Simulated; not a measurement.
# Br⁴⁺ in [Ar] 3d10 4s2 4p1: an all-electron calculation

Wanted: eigenvalues, radial structure and energy terms of the bromine ion Br4+.

The numbers are computed with a radial shooting solver on a logarithmic mesh, Libxc functionals (Dirac Kohn-Sham, PBE, spin-unpolarised, spherical densities, finite nucleus; open shells are shared between the two j in proportion to 2j + 1), except any that are marked as measured or tabulated.

### Step 1. Starting point

- element: bromine (Z = 35)
- charge: +4
- electrons: 31
- configuration: [Ar] 3d10 4s2 4p1
- nuclear rms radius: 4.1629 fm

The outer shells:

Br⁴⁺
```
[Ar] core
3d [↑↓][↑↓][↑↓][↑↓][↑↓]
4s [↑↓]
4p [↑ ][  ][  ]
```

### Step 2. Self-consistent calculation

The run's settings:

```text
Z 35
configuration [Ar] 3d10 4s2 4p1 5s0 4d0 5p0 4f0
relativity Dirac
functional pbe,pbe
spin unpolarised
j_filling average
nucleus finite rms 4.1629 fm
c 137.035999084
```

What does the calculation give?

**Answer**, as computed:

```
                        quantity                   value
                    total energy     -2602.33147 hartree
exchange-correlation share of it                  3.48 %
                            −T/E                  1.0255
          highest occupied level       4p3/2, -52.017 eV
    most extended occupied level  4p3/2, <r> = 1.70 bohr
 radius at density 0.001 e/bohr³               3.04 bohr
    maxima of the radial density                       3
         ionisation energy, NIST         59.60 (exp.) eV
```

The radial density shows 3 maxima for 4 occupied principal shells; where shells overlap, one shows as a shoulder or not at all. −T/E is 1.025: with relativity the kinetic term as defined here no longer equals −E. The top level binds by 52.017 eV, 87 % of the NIST ionisation energy of 59.60 eV; the potential of a semilocal functional falls off too fast, so its top eigenvalue is too shallow. Spin polarisation and multiplet splitting are left out. Sharing an open shell by 2j + 1 raises it above the true ground level by a part of the spin-orbit splitting, which enters the differences from NIST.

**Sources of the measured values.**

NIST reports: ionisation energy of Br⁴⁺ 59.595 ± 0.025 eV.

Time and hardware: the run behind this took 0.14 s of wall time on one thread (processor not recorded).
